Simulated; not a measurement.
**NbRh3: response to strain**

NbRh3 is deformed so: equal xy, yz and zx engineering shear strains of -1 %. What stress and forces result, by LAPW, PAW and all-electron datasets made for the crystal?

Computed with an electronic-structure code (DFT LDA, scalar-relativistic, unless a step's input says otherwise).

### 1 The structure to begin with

The structure is cubic, space group Pm-3m (No. 221). Conventional cell: a = 3.857 Å, b = 3.857 Å, c = 3.857 Å, α = 90.00°, β = 90.00°, γ = 90.00°. Around Nb (site symmetry m-3m) lie 12 Rh at 2.73 Å. Rh (site symmetry 4/mmm) is surrounded by 8 Rh at 2.73 Å and 4 Nb at 2.73 Å.

As a file:

```
Nb Rh
1.0
     3.85700    0.00000    0.00000
     0.00000    3.85700    0.00000
     0.00000    0.00000    3.85700
Nb Rh
1 3
Direct
  0.00000 0.00000 0.00000
  0.00000 0.50000 0.50000
  0.50000 0.00000 0.50000
  0.50000 0.50000 0.00000
```

Atoms are numbered in the order of the input: Nb1, Rh2, Rh3, Rh4.

### 2 After the deformation

Space group Pm-3m before, R-3m after.

### 3 Full-potential LAPW

File input.yaml:

```yaml
crystal:
  lattice:
    - [3.857, -0.019285, -0.019285]
    - [-0.019285, 3.857, -0.019285]
    - [-0.019285, -0.019285, 3.857]
  atoms:
    - { symbol: Nb, position: [0.0, 0.0, 0.0] }
    - { symbol: Rh, position: [0.0, 0.5, 0.5] }
    - { symbol: Rh, position: [0.5, 0.0, 0.5] }
    - { symbol: Rh, position: [0.5, 0.5, 0.0] }
kpoints:
  mp_grid: { grid: [9, 9, 9] }
  band_path:
    path:
      - [0.0, 0.0, 0.0]
      - [0.5, 0.0, 0.0]
      - [0.5, -0.5, 0.5]
      - [0.4901240068, -0.5098759932, 0.4901240068]
      - [0.4901240068, 0.4901240068, 0.4901240068]
      - [0.0, 0.0, 0.0]
      - [0.5, -0.5, 0.0]
    npoints: 5
scf:
  occupations: { method: fermi_dirac, width: 0.05 }
hamiltonian:
  xc: lda
  pseudopotentials: { kind: all_electron, lapw: { basis_error: 0.0005 } }
output:
  forces: true
  stress: true
  eigenvalues: true
```

The run is started by

```bash
> dft run input.yaml --threads 1 --pin off --max-ram 4096MiB --backend cpu --events-out ev --progress --plain --runs-dir out
```

Output (excerpt; [...] marks lines left out):

```text
LAPW: plane waves up to 8.736 Å⁻¹, error target 5.0e-4 eV per atom; small_component_spin mean_spin; Nb in spheres of 1.357 Å, 29 of its electrons in bands, Dirac shells []; Rh in spheres of 1.357 Å, 27 of its electrons in bands, Dirac shells []
[...]
Pseudopotentials: kind: all_electron
Pseudopotential: Nb, LAPW, valence charge 29, Koelling and Harmon's equation, gaussian nucleus
Pseudopotential: Rh, LAPW, valence charge 27, Koelling and Harmon's equation, gaussian nucleus
Functional definition: SPW92
[...]
Crystal: 4 atoms, lattice volume = 57.374 Å³
Basis set: ecut = 290.75184618174103 eV, 631 PW (Γ), exchange–correlation at level 2
Bands: 66, of which v1, the nominal top of the filled ones, is band 55 counted from 1 (54 counted from 0)
Symmetry: 12 space group operations
Space group: R-3m (ITA 166), of the structure as read, at distance tolerance 3.9e-5 Å
k-points: 85 of 729
[...]
SCF iter   1: F=—  HF=-494030.325643 eV  |F-HF|=—  |Δ(HF+E_count)|=         —  Δρ=4.66e-2  dr2=1.27e0  ethr=1.15e-3  ⟨swp⟩=2.0  Hψ=35275  notcnv=0
[...]
the basis was enlarged: its passes take 1.2 MiB over the memory plan, 1 of 1 planned eigensolver slots
[...]
SCF iter  11: F=-494027.936084 eV  HF=-494027.936084 eV  |F-HF|=1.82e-8  |Δ(HF+E_count)|=   5.18e-8  Δρ=4.55e-6  dr2=1.61e-8  ethr=1.74e-10  ⟨swp⟩=2.0  Hψ=16532  notcnv=0
[...]
NSCF: frozen V_eff on 31 k-points
SCF converged after 11 iterations
Free energy (F): -494027.936084 eV
[...]
E sigma→0 (E₀):  -494027.927122 eV
Entropy (-TS):   -0.017923 eV (-4.481 meV/atom)
Fermi energy:    23.826543 eV
[...]
--- Forces (eV/Å), atoms counted from 1 ---
  atom   1  Nb     0.00000000    -0.00000000    -0.00000000
  atom   2  Rh    -0.00000000    -0.00000000     0.00000000
  atom   3  Rh     0.00000000    -0.00000000     0.00000000
  atom   4  Rh    -0.00000000     0.00000000     0.00000000
[...]
--- Stress (GPa, compression-positive) ---
       -7.924274       1.880918       1.880918
        1.880918      -7.924274       1.880918
        1.880918       1.880918      -7.924274
  P = ⅓ Tr σ = -7.9243 GPa (-79.243 kbar)
--- Band table (eV; the first three rows and the last of 85) ---
[...]
```

It took 67 s on 1 thread of Intel Xeon 6975P-C (Granite Rapids), shared host; peak memory 1.1 GiB.

Result: pressure -7.92 GPa; no gap.

### 4 Frozen-core PAW

File input.yaml:

```yaml
crystal:
  lattice:
    - [3.857, -0.019285, -0.019285]
    - [-0.019285, 3.857, -0.019285]
    - [-0.019285, -0.019285, 3.857]
  atoms:
    - { symbol: Nb, position: [0.0, 0.0, 0.0] }
    - { symbol: Rh, position: [0.0, 0.5, 0.5] }
    - { symbol: Rh, position: [0.5, 0.0, 0.5] }
    - { symbol: Rh, position: [0.5, 0.5, 0.0] }
kpoints:
  mp_grid: { grid: [9, 9, 9] }
scf:
  occupations: { method: fermi_dirac, width: 0.05 }
hamiltonian:
  xc: lda
  pseudopotentials: { kind: paw }
output:
  forces: true
  stress: true
  eigenvalues: true
  efg: { contact_densities: true }
  write_density: true
  write_potential: true
  elf: true
  volumetric_format: npy
```

The run is started by

```bash
> dft run input.yaml --threads 1 --pin off --max-ram 4096MiB --backend cpu --events-out ev --progress --plain --runs-dir out
```

Output:

```text
Nb, Rh: output.efg is read without spin–orbit coupling, which moves field gradients at and beside such atoms by some per cent and up to a factor of two; PAW files take it under magnetization.noncollinear and magnetization.spin_orbit
Engine: dft
Pseudopotentials: kind: paw
Pseudopotential: Nb, paw, valence charge 13, recommended cutoff 420 eV (normal)
Pseudopotential: Rh, paw, valence charge 17, recommended cutoff 420 eV (normal)
[... 1 set-up line as earlier in the session ...]
  exchange = slater_x
  correlation = pw_c
Crystal: 4 atoms, lattice volume = 57.374 Å³
Basis set: ecut = 420 eV, 1135 PW (Γ)
Bands: 39, of which v1, the nominal top of the filled ones, is band 32 counted from 1 (31 counted from 0)
[... 2 set-up lines as earlier in the session ...]
k-points: 85 of 729
Non-local potential: Nb, projectors of the file, l = 0: 3, l = 1: 2, l = 2: 2, l = 3: 1
Non-local potential: Rh, projectors of the file, l = 0: 3, l = 1: 2, l = 2: 2, l = 3: 1
PAW form: soft (Blöchl's): semilocal exchange-correlation on the pseudo side does not see the compensation charge
PAW frozen core: Nb, regenerated for the run's functional, and the local potential with it (the file was generated under x = pbe(κ = 0.804, μ = 0.2195149727645171), c = pbe(β = 0.06672455060314922))
PAW frozen core: Rh, regenerated for the run's functional, and the local potential with it (the file was generated under x = pbe(κ = 0.804, μ = 0.2195149727645171), c = pbe(β = 0.06672455060314922))
PAW one-centre angular grid: Nb, 590 points (default); XC on 64 Gauss nodes
PAW one-centre angular grid: Rh, 590 points (default); XC on 64 Gauss nodes
Initial density: superposition of atomic densities (neutral atoms: chi_scale 0, normalization atom), corrected by the library's trained network
Initial wavefunctions: pseudopotential atomic-orbital guess
Functional: x = slater, c = lda
SCF iter   1: F=—  HF=-23280.729089 eV  |F-HF|=—  |Δ(HF+E_count)|=         —  Δρ=1.01e-2  dr2=4.60e-2  ethr=1.77e-3  ⟨swp⟩=6.0  Hψ=11404  notcnv=0
preconditioner: auto → Kerker (q_TF=auto, 2.778 Å⁻¹)  [metal: Δε(μ)=0.022 eV  Ē_g=5.497 eV  σ=0.050 eV  W_gap=0.11  n_scr=18 (ndim 8)  ℏωp=27.7 eV  f_vac=0.000  D(μ)=2.00/eV (n_scr^D=18)]
SCF iter   2: F=—  HF=-23280.724450 eV  |F-HF|=—  |Δ(HF+E_count)|=   4.64e-3  Δρ=4.83e-3  dr2=8.37e-3  ethr=7.18e-5  ⟨swp⟩=1.8  Hψ=4579  notcnv=0  defer=4
SCF iter   3: F=—  HF=-23280.722648 eV  |F-HF|=—  |Δ(HF+E_count)|=   1.80e-3  Δρ=7.35e-4  dr2=6.99e-5  ethr=1.31e-5  ⟨swp⟩=2.0  Hψ=4163  notcnv=0  defer=4
SCF iter   4: F=—  HF=-23280.722636 eV  |F-HF|=—  |Δ(HF+E_count)|=   1.23e-5  Δρ=8.48e-5  dr2=2.49e-6  ethr=1.09e-7  ⟨swp⟩=2.3  Hψ=5686  notcnv=0  defer=4
SCF iter   5: F=—  HF=-23280.722636 eV  |F-HF|=—  |Δ(HF+E_count)|=   1.58e-7  Δρ=2.10e-5  dr2=2.06e-7  ethr=3.89e-9  ⟨swp⟩=2.0  Hψ=4038  notcnv=0  defer=4
SCF iter   6: F=-23280.722636 eV  HF=-23280.722636 eV  |F-HF|=3.75e-9  |Δ(HF+E_count)|=   2.02e-8  Δρ=3.96e-6  dr2=6.69e-9  ethr=1.56e-10  ⟨swp⟩=8.8  Hψ=18569  notcnv=0
SCF 1 converged in 6 iterations: F = -23280.722636 eV  dr2 = 6.69e-9
SCF converged after 6 iterations
Free energy (F): -23280.722636 eV
Harris-Foulkes:  -23280.722636 eV  (|F-HF|=3.75e-9)
Internal energy: -23280.704679 eV  (E = F + TS)
E sigma→0 (E₀):  -23280.713658 eV
Entropy (-TS):   -0.017956 eV (-4.489 meV/atom)
Fermi energy:    21.570139 eV
--- Per-component energies (eV) ---
  E_band       = -320.775060
  E_kinetic    = 2118.455696
  E_local      = -5530.521069  (includes V_loc(G=0)·N_el)
  E_nonlocal   = 1202.223030
  E_hartree    = 1936.011526
  E_xc         = -838.758646
  E_vxc        = -1050.337905  (∫ρ·V_xc dr)
  E_paw        = -13356.027621  (= ΣΔE_a)
  E_vpaw       = -932.620085  (= ΣTr[D̂ρ^β])
  E_aug_tail   = 0.002269  (compensation charges beyond the density's cutoff)
  E_ewald      = -8814.383005
  E_core_change = 2.293141  (= ΣΔE_core)
  E_smearing   = -0.017956  (= −TS)
  E_closure    = 0.000000  (closes the sum)
  Σ components = -23280.722636   (vs F -23280.722636, Δ=0.00e0)
--- Forces (eV/Å), atoms counted from 1 ---
  atom   1  Nb    -0.00000000     0.00000000    -0.00000000
  atom   2  Rh    -0.00000000    -0.00000000     0.00000000
  atom   3  Rh     0.00000000    -0.00000000    -0.00000000
  atom   4  Rh     0.00000000     0.00000000     0.00000000
  max |Σ_I F_I| component: 1.50e-29 eV/Å
--- Stress (GPa, compression-positive) ---
       -7.969267       1.878939       1.878939
        1.878939      -7.969267       1.878939
        1.878939       1.878939      -7.969267
  P = ⅓ Tr σ = -7.9693 GPa (-79.693 kbar)
--- PAW observables at the nuclei: V_zz in 10²¹ V/m², potentials from the cell's mean, atoms counted from 1 ---
  atom   1  Nb V_zz =    -0.397391   η = 0.0000   by run symmetry: allowed
            electrostatic potential = -6148.175368 V   contact ρ = 538596.105170 e/Å³
  atom   2  Rh V_zz =    -2.637939   η = 0.3333   by run symmetry: allowed
            electrostatic potential = -7029.507390 V   contact ρ = 786623.712620 e/Å³
  atom   3  Rh V_zz =    -2.637939   η = 0.3333   by run symmetry: allowed
            electrostatic potential = -7029.507390 V   contact ρ = 786623.712620 e/Å³
  atom   4  Rh V_zz =    -2.637939   η = 0.3333   by run symmetry: allowed
            electrostatic potential = -7029.507390 V   contact ρ = 786623.712620 e/Å³
--- Band table (eV; the first three rows and the last of 85) ---
  k-point 0: bands = ["-56.8856", "-56.7898", "-56.7898", "-33.6372", "-25.0254", "-25.0254", "-25.0106", "-24.7827", "-24.7793", "-24.7793", "-24.5685", "-24.5685", "-24.5589", "-9.7312", "-9.7295", "-9.7295", "13.9356", "15.4308", "15.4308", "15.7752", "15.9867", "15.9873", "15.9873", "18.9045", "18.9045", "19.0992", "21.0339", "21.0339", "22.0396", "22.5462", "22.5462", "22.5650", "24.3073", "24.3073", "25.0760", "25.0760", "25.1020", "25.4175", "25.4428"]
  k-point 1: bands = ["-56.8830", "-56.7923", "-56.7897", "-33.6376", "-25.0180", "-25.0139", "-25.0014", "-24.7841", "-24.7822", "-24.7804", "-24.5795", "-24.5743", "-24.5661", "-9.7401", "-9.7325", "-9.7316", "14.1068", "15.5435", "15.5571", "15.8784", "16.0577", "16.1031", "16.1032", "18.8297", "18.9865", "19.1398", "20.9094", "21.0592", "21.9038", "22.0479", "22.0610", "22.5526", "23.8482", "24.1696", "24.3375", "24.3410", "24.8089", "25.4193", "26.5057"]
  k-point 2: bands = ["-56.8758", "-56.7995", "-56.7897", "-33.6384", "-24.9976", "-24.9865", "-24.9702", "-24.7914", "-24.7891", "-24.7831", "-24.6153", "-24.5894", "-24.5802", "-9.7651", "-9.7377", "-9.7369", "14.5968", "15.8437", "15.9131", "16.1691", "16.2647", "16.4464", "16.4473", "18.5376", "19.2159", "19.3375", "20.5685", "21.0088", "21.0122", "21.1120", "21.5408", "22.5528", "22.6530", "23.5006", "23.5316", "23.8672", "24.2239", "25.3831", "27.9687"]
  k-point 84: bands = ["-56.8249", "-56.8222", "-56.8165", "-33.6328", "-25.0959", "-25.0166", "-25.0103", "-25.0095", "-24.6430", "-24.6405", "-24.6275", "-24.5526", "-24.5511", "-9.7643", "-9.7611", "-9.7606", "15.7709", "15.8236", "15.8278", "16.0671", "18.3754", "18.4811", "18.6064", "18.8659", "18.9771", "19.1725", "19.3287", "19.3341", "21.4416", "21.5186", "21.6992", "22.1495", "22.3868", "22.9726", "23.1147", "23.9890", "24.0853", "24.5847", "24.8715"]
```

It took 6 s on 1 thread of Intel Xeon 6975P-C (Granite Rapids), shared host; peak memory 0.53 GiB.

In short: pressure -7.97 GPa; no gap; Vzz Nb1 -0.40 (η = 0.00), Rh2 -2.64 (η = 0.33) (10²¹ V/m²).

The fields are shown in the conventional cell of this run's space group, carried over from its grid by interpolation.

Density in a lattice plane of the grid's cell (edges 5.48 and 5.48 Å, at 0.000 of the third edge), which holds Nb and Rh.

Ten even steps from '0' (0.28 e/Å³) to '9' (15.16 e/Å³):
```
321000001357752000000233
210000001244320000000122
000000000111100000000111
000000000000000000000000
000000000000000000000000
000000000000000000000000
111100000000111100000000
444210000002344210000002
775310000025775310000025
985200000258985200000258
752000001357752000001357
420000001244320000001244
100000000111100000000111
000000000000000000000000
000000000000000000000000
000000000000000000000000
011100000000111100000000
222100000002344210000001
333200000025775310000012
232100000258985200000123
```
Columns run along the first of these edges and rows up along the second, over one cell in 24 and 20 even steps from the bottom left corner. Atoms in the plane (fractional): Nb at (0.00, 0.00), Rh at (1.00, 0.50), Rh at (0.50, 0.50), Rh at (0.50, 1.00).

ELF in the same plane.

Values, 12 rows by 12 columns:
```
0.70 0.59 0.21 0.28 0.46 0.72 0.72 0.47 0.29 0.19 0.59 0.72
0.41 0.21 0.30 0.25 0.31 0.44 0.32 0.26 0.31 0.19 0.40 0.59
0.27 0.28 0.25 0.29 0.23 0.23 0.29 0.25 0.28 0.27 0.19 0.19
0.41 0.46 0.31 0.23 0.28 0.24 0.32 0.45 0.39 0.28 0.31 0.29
0.74 0.72 0.44 0.23 0.24 0.45 0.72 0.73 0.45 0.25 0.26 0.47
0.77 0.72 0.32 0.29 0.32 0.72 0.77 0.72 0.32 0.29 0.32 0.72
0.74 0.47 0.26 0.25 0.45 0.73 0.72 0.45 0.24 0.23 0.44 0.72
0.41 0.29 0.31 0.28 0.39 0.45 0.32 0.24 0.28 0.23 0.31 0.46
0.27 0.19 0.19 0.27 0.28 0.25 0.29 0.23 0.23 0.29 0.25 0.28
0.41 0.59 0.40 0.19 0.31 0.26 0.32 0.44 0.31 0.25 0.30 0.21
0.70 0.72 0.59 0.19 0.29 0.47 0.72 0.72 0.46 0.28 0.21 0.59
0.05 0.70 0.41 0.27 0.41 0.74 0.77 0.74 0.41 0.27 0.41 0.70
```
Columns run along the first of these edges and rows up along the second, over one cell in 12 and 12 even steps from the bottom left corner. Atoms in the plane (fractional): Nb at (0.00, 0.00), Rh at (1.00, 0.50), Rh at (0.50, 0.50), Rh at (0.50, 1.00).

Both are smooth fields of the valence electrons: close to the nuclei they are not physical.

### 5 Datasets made for this crystal

Edit input.yaml of step 4 so:

```diff
@@ -16,3 +16,3 @@
   xc: lda
-  pseudopotentials: { kind: paw }
+  pseudopotentials: { kind: all_electron, datasets: crystal }
 output:
@@ -22,5 +22 @@
   efg: { contact_densities: true }
-  write_density: true
-  write_potential: true
-  elf: true
-  volumetric_format: npy
```

The run is started by

```bash
> dft run input.yaml --threads 1 --pin off --max-ram 4096MiB --backend cpu --events-out ev --progress --plain --runs-dir out
```

Output (excerpt; [...] marks lines left out):

```text
[...]
band count auto-derived: 29 (N_el = 40.0; filled up to band 20; 24 by the electrons, moments and atoms)
Nb, Rh: output.efg is read without spin–orbit coupling, which moves field gradients at and beside such atoms by some per cent and up to a factor of two; PAW files take it under magnetization.noncollinear and magnetization.spin_orbit
[...]
[... 1 set-up line as earlier in the session ...]
Pseudopotential: Nb, paw, valence charge 13, recommended cutoff 280 eV (normal), Koelling and Harmon's equation, gaussian nucleus
Pseudopotential: Rh, paw, valence charge 17, recommended cutoff 280 eV (normal), Koelling and Harmon's equation, gaussian nucleus
[... 1 set-up line as earlier in the session ...]
[...]
Crystal: 4 atoms, lattice volume = 57.374 Å³
Basis set: ecut = 280 eV, 619 PW (Γ)
Bands: 29, of which v1, the nominal top of the filled ones, is band 20 counted from 1 (19 counted from 0)
[...]
        1.880865      -7.923517       1.880865
        1.880865       1.880865      -7.923517
  P = ⅓ Tr σ = -7.9235 GPa (-79.235 kbar)
  It holds what live shells' own plane waves past their cutoff add
--- PAW observables at the nuclei: V_zz in 10²¹ V/m², potentials from the cell's mean, atoms counted from 1 ---
  atom   1  Nb V_zz =    -0.419646   η = 0.0000   by run symmetry: allowed
            electrostatic potential = -6144.147410 V   contact ρ = 538645.038386 e/Å³
  atom   2  Rh V_zz =    -2.655807   η = 0.3332   by run symmetry: allowed
            electrostatic potential = -7025.395705 V   contact ρ = 786635.815022 e/Å³
  atom   3  Rh V_zz =    -2.655807   η = 0.3332   by run symmetry: allowed
            electrostatic potential = -7025.395705 V   contact ρ = 786635.815019 e/Å³
  atom   4  Rh V_zz =    -2.655807   η = 0.3332   by run symmetry: allowed
            electrostatic potential = -7025.395705 V   contact ρ = 786635.815021 e/Å³
--- Band table (eV; the first three rows and the last of 85) ---
[... band rows left out ...]
[...]
```

Run time: 42 s. Hardware: 1 thread of Intel Xeon 6975P-C (Granite Rapids), shared host; peak memory 1.4 GiB.

Result: pressure -7.92 GPa; no gap; Vzz Nb1 -0.42 (η = 0.00), Rh2 -2.66 (η = 0.33) (10²¹ V/m²).

### 6 Side by side

Stress (GPa, compression positive):

```
          method     xx     yy     zz    yz    xz    xy
            LAPW  -7.92  -7.92  -7.92  1.88  1.88  1.88
             PAW  -7.97  -7.97  -7.97  1.88  1.88  1.88
crystal datasets  -7.92  -7.92  -7.92  1.88  1.88  1.88
```

| method | pressure (GPa) | Vzz Nb1 (10²¹ V/m²) | Vzz Rh2 (10²¹ V/m²) | SCF cycles, by the record's count |
| --- | --- | --- | --- | --- |
| LAPW | -7.92 | – | – | 11 |
| PAW | -7.97 | -0.40 | -2.64 | 6 |
| crystal datasets | -7.92 | -0.42 | -2.66 | 11 |

### 7 Summary of results

| quantity | value |
| --- | --- |
| pressure | LAPW -7.92, PAW -7.97, crystal datasets -7.92 GPa |
| largest shear or deviatoric stress (LAPW) | 1.88 GPa |

In words: The largest part of the stress beyond the pressure is 1.88 GPa in size; the atoms are carried along and not relaxed. No run of the undeformed cell stands beside it, so pressure and stress hold what the given cell had before the change, as far as its symmetry allows. PAW: stress within 0.05 GPa of LAPW. Crystal datasets: stress within 0.01 GPa of LAPW.
